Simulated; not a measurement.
# Ir on Ir (Iridium) (111), part 2 of 4

This session takes Ir (Iridium) and sets out to compare the adsorption sites of Ir.

DFT PBE, scalar-relativistic, plane waves, PAW.

## 3. Start: Ir, hollow (nearest Ir)

The COD entry's cell or inner coordinates are ideal or old and differ from later refinements, so a difference from it is no clean test against experiment.

File input.yaml:

```yaml
crystal:
  lattice:
    - [5.4739412005, 0.0, 0.0]
    - [-2.7369706003, 4.7405721385, 0.0]
    - [0.0, 0.0, 25.7041814117]
  atoms:
    - { symbol: Ir, position: [0.3333333333, 0.1666666667, 0.3306854968] }
    - { symbol: Ir, position: [0.3333333333, 0.6666666667, 0.3306854968] }
    - { symbol: Ir, position: [0.8333333333, 0.1666666667, 0.3306854968] }
    - { symbol: Ir, position: [0.8333333333, 0.6666666667, 0.3306854968] }
    - { symbol: Ir, position: [0.6666666667, 0.3333333333, 0.4176257148] }
    - { symbol: Ir, position: [0.6666666667, 0.8333333333, 0.4176257148] }
    - { symbol: Ir, position: [0.1666666667, 0.3333333333, 0.4176257148] }
    - { symbol: Ir, position: [0.1666666667, 0.8333333333, 0.4176257148] }
    - { symbol: Ir, position: [0.0, 0.5, 0.5031115262] }
    - { symbol: Ir, position: [0.0, 0.0, 0.5031115262] }
    - { symbol: Ir, position: [0.5, 0.5, 0.5031115262] }
    - { symbol: Ir, position: [0.5, 0.0, 0.5031115262] }
    - { symbol: Ir, position: [0.3333333333, 0.6666666667, 0.5884192643] }
    - { symbol: Ir, position: [0.3333333333, 0.1666666667, 0.5884192643] }
    - { symbol: Ir, position: [0.8333333333, 0.6666666667, 0.5884192643] }
    - { symbol: Ir, position: [0.8333333333, 0.1666666667, 0.5884192643] }
    - { symbol: Ir, position: [0.1666666667, 0.3333333333, 0.6794550364] }
basis:
  ecutwfc: 420
kpoints:
  mp_grid: { grid: [6, 6, 1] }
hamiltonian:
  xc: pbe
scf:
  occupations: { method: gaussian, width: 0.1 }
output:
  forces: true
  eigenvalues: true
  write_density: true
  write_potential: true
  elf: true
  volumetric_format: npy
relax:
  adjacent_minimum: "off"
  f_tol: 0.03
  max_steps: 70
  constraints: [{ sites: [0, 1, 2, 3, 4, 5, 6, 7] }]
efield:
  axis: 3
  dipole_correction: true
```

Command:

```console
$ dft run input.yaml --threads 4 --pin off --max-ram 10240MiB --backend cpu --events-out ev --progress --plain --runs-dir out
```

The log of the run:

```text
Warning: RAYON_NUM_THREADS=4 ignored (pool sized by the plan → 4); use --threads N
Engine: dft, aarch64-unknown-linux-gnu
Pseudopotentials: kind: paw
Pseudopotential: Ir, paw, valence charge 17, recommended cutoff 420 eV (normal), Ir.paw
Functional definition: PBE
  parameter kappa = 0.804
  parameter beta = 0.06672455060314922
  exchange = pbe_x(kappa = kappa, mu = beta*pi^2/3)
  correlation = pbe_c(beta = beta)
Crystal: 17 atoms, lattice volume = 667.014 Å³
Basis set: ecut = 420 eV, 12991 PW (Γ), exchange–correlation on 80×80×360 points (8 copies of the dense FFT grid, shifted against one another)
Bands: 174, of which v1, the nominal top of the filled ones, is band 145 counted from 1 (144 counted from 0)
Symmetry: 6 space group operations
Space group: P3m1 (ITA 156), of the structure as read, at distance tolerance 8.7e-5 Å
k-points: 7 of 36 (time reversal used)
Non-local potential: Ir, projectors of the file, l = 0: 3, l = 1: 2, l = 2: 2, l = 3: 1
PAW form: soft (Blöchl's): semilocal exchange-correlation on the pseudo side does not see the compensation charge
PAW one-centre angular grid: Ir, 590 points (default); XC on 64 Gauss nodes
Initial density: superposition of atomic densities (neutral atoms: chi_scale 0, normalization atom), corrected by the library's trained network
Initial wavefunctions: pseudopotential atomic-orbital guess
Functional: x = pbe(κ = 0.804, μ = 0.2195149727645171), c = pbe(β = 0.06672455060314922)
SCF iter   1: F=—  HF=-202889.853357 eV  |F-HF|=—  |Δ(HF+E_count)|=         —  Δρ=1.07e-2  dr2=5.83e0  ethr=1.77e-3  p=0.180 e·Å  D=4.88e-2 V/Å  ΔV_dip=-1.26 eV  dr2_dipole=4.99e-1  V_vac-E_F(+/−)=3.98/5.23 eV  ⟨swp⟩=7.7  Hψ=5147  notcnv=0  defer=22
efield: sawtooth ramp at fractional position 0.9551 (placed from the atoms, in the widest stretch of the axis that holds none; the zero of the levels goes with the place), width 0.1000; the density the first Hamiltonian is built on has a dipole p = 0.180 e·Å; the dipole correction subtracts the counter field D = 4.88e-2 V/Å, which shifts the + side's vacuum level by -1.26 eV against the − side's; the planar-averaged density in the ramp window peaks in size at 3.4e-5 e/Å³
preconditioner: auto → LDOS  [metal: Δε(μ)=0.015 eV  Ē_g=5.797 eV  σ=0.100 eV  W_gap=0.09  n_scr=150 (ndim 8)  ℏωp=17.8 eV  f_vac=0.562  D(μ)=21.45/eV (n_scr^D=162)  β→1.0]
SCF iter   2: F=—  HF=-202889.771573 eV  |F-HF|=—  |Δ(HF+E_count)|=   8.18e-2  Δρ=3.20e-3  dr2=1.89e-1  ethr=1.77e-3  p=0.194 e·Å  D=5.25e-2 V/Å  ΔV_dip=-1.35 eV  dr2_dipole=3.08e-2  V_vac-E_F(+/−)=4.18/5.53 eV  ⟨swp⟩=1.1  Hψ=1408  notcnv=0  defer=57
SCF iter   3: F=—  HF=-202889.761914 eV  |F-HF|=—  |Δ(HF+E_count)|=   9.66e-3  Δρ=1.64e-3  dr2=5.31e-2  ethr=6.55e-5  p=0.186 e·Å  D=5.04e-2 V/Å  ΔV_dip=-1.29 eV  dr2_dipole=3.59e-3  V_vac-E_F(+/−)=4.22/5.51 eV  ⟨swp⟩=2.0  Hψ=1616  notcnv=0  defer=75
SCF iter   4: F=—  HF=-202889.758799 eV  |F-HF|=—  |Δ(HF+E_count)|=   3.11e-3  Δρ=4.87e-4  dr2=4.37e-3  ethr=1.84e-5  p=0.185 e·Å  D=5.01e-2 V/Å  ΔV_dip=-1.29 eV  dr2_dipole=2.98e-5  V_vac-E_F(+/−)=4.23/5.52 eV  ⟨swp⟩=1.3  Hψ=1230  notcnv=0  defer=75
SCF iter   5: F=—  HF=-202889.759633 eV  |F-HF|=—  |Δ(HF+E_count)|=   8.34e-4  Δρ=1.69e-4  dr2=3.21e-4  ethr=1.51e-6  p=0.184 e·Å  D=4.99e-2 V/Å  ΔV_dip=-1.28 eV  dr2_dipole=7.45e-6  V_vac-E_F(+/−)=4.24/5.52 eV  ⟨swp⟩=2.0  Hψ=1671  notcnv=0  defer=71
SCF iter   6: F=—  HF=-202889.759630 eV  |F-HF|=—  |Δ(HF+E_count)|=   3.40e-6  Δρ=8.31e-5  dr2=1.02e-4  ethr=1.11e-7  p=0.184 e·Å  D=4.98e-2 V/Å  ΔV_dip=-1.28 eV  dr2_dipole=1.24e-5  V_vac-E_F(+/−)=4.25/5.52 eV  ⟨swp⟩=2.7  Hψ=1956  notcnv=0  defer=71
SCF iter   7: F=—  HF=-202889.759626 eV  |F-HF|=—  |Δ(HF+E_count)|=   3.35e-6  Δρ=3.82e-5  dr2=2.91e-5  ethr=3.53e-8  p=0.183 e·Å  D=4.97e-2 V/Å  ΔV_dip=-1.28 eV  dr2_dipole=3.96e-6  V_vac-E_F(+/−)=4.25/5.53 eV  ⟨swp⟩=2.1  Hψ=1459  notcnv=0  defer=71
SCF iter   8: F=-202889.759627 eV  HF=-202889.759629 eV  |F-HF|=1.74e-6  |Δ(HF+E_count)|=   2.49e-6  Δρ=1.12e-5  dr2=2.71e-6  ethr=7.79e-9  p=0.183 e·Å  D=4.96e-2 V/Å  ΔV_dip=-1.28 eV  dr2_dipole=5.31e-8  V_vac-E_F(+/−)=4.25/5.53 eV  ⟨swp⟩=23.3  Hψ=11760  notcnv=0
SCF 1 converged in 8 iterations: F = -202889.759627 eV  dr2 = 2.71e-6
relax step   1: F+E_penalty+E_count = -202889.75962717 eV  Δ(F+E_penalty+E_count) = +0.000e0 eV  max|allowed force component| = 4.145e0 eV/Å  Δτ_max = 0.0000 Å  (8 SCF iters, dr2 threshold 2.25e-5 eV, accepted)
[... from here on, the SCF cycles and remarks between the steps are left out ...]
relax step   2: F+E_penalty+E_count = -202890.61107291 eV  Δ(F+E_penalty+E_count) = -8.514e-1 eV  max|allowed force component| = 2.303e0 eV/Å  Δτ_max = 0.1950 Å  (7 SCF iters, dr2 threshold 1.00e-4 eV, accepted)
relax step   3: F+E_penalty+E_count = -202890.82325963 eV  Δ(F+E_penalty+E_count) = -2.122e-1 eV  max|allowed force component| = 8.883e-1 eV/Å  Δτ_max = 0.1948 Å  (7 SCF iters, dr2 threshold 1.00e-4 eV, accepted)
relax step   4: F+E_penalty+E_count = -202890.88760960 eV  Δ(F+E_penalty+E_count) = -6.435e-2 eV  max|allowed force component| = 9.289e-1 eV/Å  Δτ_max = 0.0657 Å  (5 SCF iters, dr2 threshold 1.00e-4 eV, accepted)
relax step   5: F+E_penalty+E_count = -202890.91706108 eV  Δ(F+E_penalty+E_count) = -2.945e-2 eV  max|allowed force component| = 1.488e-1 eV/Å  Δτ_max = 0.0866 Å  (6 SCF iters, dr2 threshold 1.00e-4 eV, accepted)
relax step   6: F+E_penalty+E_count = -202890.92070280 eV  Δ(F+E_penalty+E_count) = -3.642e-3 eV  max|allowed force component| = 2.020e-2 eV/Å  Δτ_max = 0.0209 Å  (6 SCF iters, dr2 threshold 1.38e-6 eV, accepted)
relax step   7: F+E_penalty+E_count = -202890.92070326 eV  Δ(F+E_penalty+E_count) = -4.612e-7 eV  max|allowed force component| = 2.008e-2 eV/Å  Δτ_max = 0.0000 Å  (4 SCF iters, accepted)
WARN: The output density's exchange-correlation potential varies sharply where the density is thin. Do not read a vacuum level from v_tot or v_xc, or from such a field of the output density. On a cell that repeats whose density bears no net charge and no dipole along the vacuum's axis use v_es (v_loc + v_h of the components); under efield.dipole_correction with no amplitude use v_es + v_field, which holds any external_charges[].barrier, or the levels of the report's work_function block, which leave it out; under a non-zero efield.amplitude the vacuum is tilted and has no level; on a cell that repeats and bears such a dipole with no correction it is tilted too, and efield.dipole_correction with no amplitude gives each side of its ramp a level where efield: is served; in a cell that repeats whose density bears a net charge (total_charge, or a fill off its count) it is curved and has none; of a slab under crystal.periodic whose density bears no net charge use v_es, which has a level on each side, short of where the two are joined; of another it falls or rises all the way out and has none; of a slab beside external_charges read slab_vacuum_level instead, which it has where they leave it neutral. The grid or the basis barely resolves most such structure, and the values can differ between equally converged runs; as a rule a tighter scf.convergence.dr2_threshold does not remove it. Where the density itself ripples (under the LDA too) a higher basis.ecutwfc lessens it. The files hold the spikes' plane waves up to the density's cutoff. Files: v_tot_of_output_density and the like, and their columns of v_z.tsv (output.write_potential); v_xc_of_output_density and the like, and their columns of v_comp_z.tsv (output.write_potential_components). Measured: with its Gaussian average of σ = 0.25 Å subtracted twice, the exchange-correlation potential is over 0.1 eV at 21 of the grid points where the equally averaged density (valence and model cores) is under 1e-3 e/Å³, and 0.122 eV at the most among them, at an averaged density of 1.0e-3 e/Å³. The input density's (outcome.potential() and, of a run that writes arrays, v_tot and v_xc) is over 0.1 eV, so measured, at 21 points of its own thin density, 0.121 eV at the most. See output.write_potential in the manual, Limitations
SCF converged after 4 iterations
Free energy (F): -202890.920703 eV
Harris-Foulkes:  -202890.920703 eV  (|F-HF|=1.14e-8)
Internal energy: -202890.841924 eV  (E = F + TS)
E sigma→0 (E₀):  -202890.881314 eV
Entropy (-TS):   -0.078779 eV (-4.634 meV/atom)
Fermi energy:    6.234338 eV
Dipole field:    D = 0.059664 V/Å  (p = 0.219930 e·Å, saw-weighted, corrected)
Work function:   Φ+ = 3.9868 eV   Φ− = 5.5204 eV
Levels:          The Fermi level and band energies are counted from a zero that moves with the ramp; work functions are not
--- Per-component energies (eV) ---
  E_band       = -6938.881242
  E_kinetic    = 10560.795218
  E_local      = -518929.882388  (includes V_loc(G=0)·N_el)
  E_nonlocal   = 1242.281637
  E_hartree    = 254596.570200
  E_xc         = -4537.547186
  E_vxc        = -5076.858863  (∫ρ·V_xc dr)
  E_paw        = -156798.188401  (= ΣΔE_a)
  E_vpaw       = -3942.789044  (= ΣTr[D̂ρ^β])
  E_aug_tail   = 0.000972  (compensation charges beyond the density's cutoff)
  E_efield     = 0.006561  (sawtooth field / dipole correction)
  E_vefield    = 14.453888  (∫n·V_field dr)
  E_ewald      = 210975.121464
  E_smearing   = -0.078779  (= −TS)
  E_closure    = 0.000000  (closes the sum)
  Σ components = -202890.920703   (vs F -202890.920703, Δ=0.00e0)
--- Forces (eV/Å), atoms counted from 1 ---
  atom   1  Ir     0.00879679    -0.00507883     0.40565644
  atom   2  Ir    -0.00000000     0.01015766     0.40565644
  atom   3  Ir    -0.00879679    -0.00507883     0.40565644
  atom   4  Ir     0.00000000    -0.00000000     0.48689355
  atom   5  Ir    -0.00000000     0.01372203    -0.47911865
  atom   6  Ir     0.01188363    -0.00686102    -0.47911865
  atom   7  Ir    -0.00000000    -0.00000000    -0.25509814
  atom   8  Ir    -0.01188363    -0.00686102    -0.47911865
  atom   9  Ir     0.00764465    -0.00441364     0.01049424
  atom  10  Ir    -0.00000000     0.00882729     0.01049424
  atom  11  Ir    -0.00764465    -0.00441364     0.01049424
  atom  12  Ir     0.00000000     0.00000000    -0.02007690
  atom  13  Ir     0.00000000    -0.00349853    -0.01266194
  atom  14  Ir    -0.00302982     0.00174927    -0.01266194
  atom  15  Ir    -0.00000000    -0.00000000    -0.00052024
  atom  16  Ir     0.00302982     0.00174927    -0.01266194
  atom  17  Ir    -0.00000000    -0.00000000     0.01567767
  max |Σ_I F_I| component: 1.38e-5 eV/Å
--- Band table (eV; the first three rows and the last of 7) ---
  k-point 0: bands = ["-86.6181", "-86.5825", "-86.5825", "-86.5401", "-86.5196", "-86.4918", "-86.4918", "-86.4421", "-86.4008", "-86.4008", "-86.3626", "-86.0172", "-85.9816", "-85.9643", "-85.9643", "-85.9453", "-85.2997", "-43.8928", "-43.7852", "-43.7852", "-43.7739", "-43.7304", "-43.7005", "-43.6897", "-43.6897", "-43.5484", "-43.5484", "-43.4422", "-43.4422", "-43.4312", "-43.3842", "-43.3842", "-43.3701", "-43.3641", "-43.3227", "-43.3227", "-43.2470", "-43.2457", "-43.2457", "-43.2203", "-43.1983", "-43.1983", "-43.1757", "-43.1757", "-43.1547", "-43.1547", "-43.1305", "-43.1140", "-43.0771", "-43.0471", "-43.0471", "-43.0161", "-43.0161", "-42.7730", "-42.7665", "-42.7665", "-42.7648", "-42.7648", "-42.7471", "-42.7100", "-42.6984", "-42.6886", "-42.6886", "-42.6334", "-42.6334", "-42.3454", "-42.1205", "-42.1205", "-4.0921", "-2.7567", "-1.7754", "-1.3567", "-1.2160", "-1.1587", "-1.1587", "-1.0854", "-1.0854", "-1.0417", "-0.6308", "-0.5176", "-0.5176", "-0.4917", "-0.3540", "-0.3540", "-0.0092", "0.0188", "0.0188", "0.6617", "0.7532", "0.7532", "1.6074", "1.7129", "1.7129", "2.0905", "2.2173", "2.2173", "2.3007", "2.3016", "2.3016", "2.3943", "2.5569", "2.5569", "2.7069", "2.7069", "2.7941", "2.8158", "2.8995", "2.8995", "3.0847", "3.0847", "3.2463", "3.3810", "3.3810", "3.6113", "3.6113", "3.7290", "3.8775", "3.8775", "4.1741", "4.1792", "4.5181", "4.5181", "4.6479", "4.8210", "4.8210", "5.1292", "5.1292", "5.5379", "5.5379", "5.5480", "5.6890", "5.6890", "5.8968", "6.0022", "6.0022", "6.1020", "6.4363", "6.4363", "6.6121", "6.6161", "6.6161", "6.7302", "6.8841", "6.8841", "7.0687", "7.0687", "7.1418", "7.1598", "7.1598", "7.2820", "7.3122", "7.3122", "7.3216", "7.3875", "7.3875", "7.5554", "7.6663", "7.6663", "7.8213", "7.8213", "7.8232", "8.4880", "8.6838", "8.9499", "8.9499", "9.4111", "9.4111", "9.4675", "9.8204", "9.9421", "9.9421", "10.4904", "11.4397", "11.5165"]
[... 3 lines left out ...]
--- Relaxed structure (7 steps of the walk, 7 accepted, 0 SCFs on fresh bases) ---
  F+E_penalty+E_count = -202890.92070326 eV   max|allowed force component| = 2.008e-2 eV/Å
  atoms:
    - { symbol: Ir, position: [0.33333333333333337, 0.16666666666666666, 0.33068549680000003] }
    - { symbol: Ir, position: [0.33333333333333337, 0.6666666666666665, 0.33068549680000003] }
    - { symbol: Ir, position: [0.8333333333333334, 0.16666666666666666, 0.33068549680000003] }
    - { symbol: Ir, position: [0.8333333333333335, 0.6666666666666665, 0.33068549680000003] }
    - { symbol: Ir, position: [0.6666666666666667, 0.3333333333333333, 0.4176257148] }
    - { symbol: Ir, position: [0.6666666666666667, 0.8333333333333333, 0.4176257148] }
    - { symbol: Ir, position: [0.1666666666666667, 0.33333333333333337, 0.4176257148] }
    - { symbol: Ir, position: [0.1666666666666668, 0.8333333333333331, 0.4176257148] }
    - { symbol: Ir, position: [-0.0001266100777553847, 0.5001266100777552, 0.5031549553416479] }
    - { symbol: Ir, position: [-0.00012661007775532267, -0.0002532201555106889, 0.5031549553416479] }
    - { symbol: Ir, position: [0.5002532201555105, 0.5001266100777552, 0.5031549553416479] }
    - { symbol: Ir, position: [0.49999999999999994, -2.613159193168528e-17, 0.5031548692181069] }
    - { symbol: Ir, position: [0.3429608862030026, 0.6859217724060049, 0.5918528164728898] }
    - { symbol: Ir, position: [0.3429608862030026, 0.15703911379699745, 0.5918528164728898] }
    - { symbol: Ir, position: [0.8333333333333335, 0.6666666666666665, 0.5883707840258543] }
    - { symbol: Ir, position: [0.8140782275939948, 0.15703911379699745, 0.5918528164728898] }
    - { symbol: Ir, position: [0.1666666666666667, 0.33333333333333337, 0.6625076964942541] }
```

It took 3.6 min on 4 threads of Arm Neoverse V1, shared host; peak memory 2.5 GiB.

Step by step:

| step | energy from step 1 (eV/cell) | largest force component (eV/Å) |
| --- | --- | --- |
| 1 | 0.0000 | 4.1452 |
| 2 | -0.8514 | 2.3032 |
| 3 | -1.0636 | 0.8883 |
| 4 | -1.1280 | 0.9289 |
| 5 | -1.1574 | 0.1488 |
| 6 | -1.1611 | 0.0202 |
| 7 | -1.1611 | 0.0201 |

Step 1 is the start.

From the log: work function 3.99 eV (top face), 5.52 eV (bottom face); dipole along +c 0.220 e·Å per cell.

Plane-averaged electrostatic potential energy of an electron across the slab, counted from the Fermi level:

(z (Å), V (eV)): (2.57, 5.52), (2.86, 5.52), (3.43, 5.52), (3.71, 5.52), (4.28, 5.52), (4.57, 5.52), (5.14, 5.51), (5.43, 5.50), (6.00, 5.43), (6.28, 5.33), (6.57, 5.11), (7.14, 3.54), (7.43, 1.15), (8.00, -14.25), (8.28, -21.86), (8.85, -18.99), (9.14, -10.15), (9.71, -1.82), (10.00, -7.50), (10.57, -23.25), (10.85, -23.83), (11.14, -18.13), (11.71, -2.71), (12.00, -3.14), (12.57, -19.04), (12.85, -24.04), (13.42, -15.45), (13.71, -6.37), (14.28, -3.16), (14.57, -10.87), (14.85, -19.61), (15.42, -21.93), (15.71, -14.35), (16.28, -1.23), (16.56, -1.34), (17.14, -2.27), (17.42, -1.08), (17.99, 2.70), (18.28, 3.42), (18.85, 3.86), (19.14, 3.93), (19.42, 3.96), (19.99, 3.98), (20.28, 3.98), (20.85, 3.99), (21.13, 3.99), (21.71, 3.99), (21.99, 3.99), (22.56, 3.99), (22.85, 3.99)

Density in a lattice plane of the grid's cell (edges 5.47 and 25.70 Å, at 0.157 of the third edge), which holds Ir.

Values in e/Å³, 12 rows by 6 columns:
```
0.00 0.00 0.00 0.00 0.00 0.00
0.00 0.00 0.00 0.00 0.00 0.00
0.00 0.00 0.00 0.00 0.00 0.00
1.02 1.02 0.13 0.03 0.03 0.14
0.64 0.86 8.75 1.33 1.84 8.66
1.61 1.29 0.32 1.62 1.30 0.32
1.04 1.05 0.32 1.04 1.05 0.32
1.03 1.43 9.00 1.03 1.43 9.00
0.01 0.01 0.01 0.01 0.01 0.01
0.00 0.00 0.00 0.00 0.00 0.00
0.00 0.00 0.00 0.00 0.00 0.00
0.00 0.00 0.00 0.00 0.00 0.00
```
Columns run along the first of these edges and rows up along the second, over one cell in 6 and 12 even steps from the bottom left corner. Atoms in the plane (fractional): Ir at (0.33, 0.33), Ir at (0.83, 0.33), Ir at (0.34, 0.59), Ir at (0.81, 0.59).

ELF in the same plane.

Ten even steps from ' ' (0.00) to '@' (0.64):
```
            
            
            
            
            
::::--    --
++++++::--++
--==##****%%
============
**++==**++==
====::====::
============
====@@====@@
====##====##
............
            
            
            
            
            
```
Columns run along the first of these edges and rows up along the second, over one cell in 6 and 20 even steps from the bottom left corner. Atoms in the plane (fractional): Ir at (0.33, 0.33), Ir at (0.83, 0.33), Ir at (0.34, 0.59), Ir at (0.81, 0.59).

Both are smooth fields of the valence electrons: close to the nuclei they are not physical.

(Continued in part 3 of 4.)
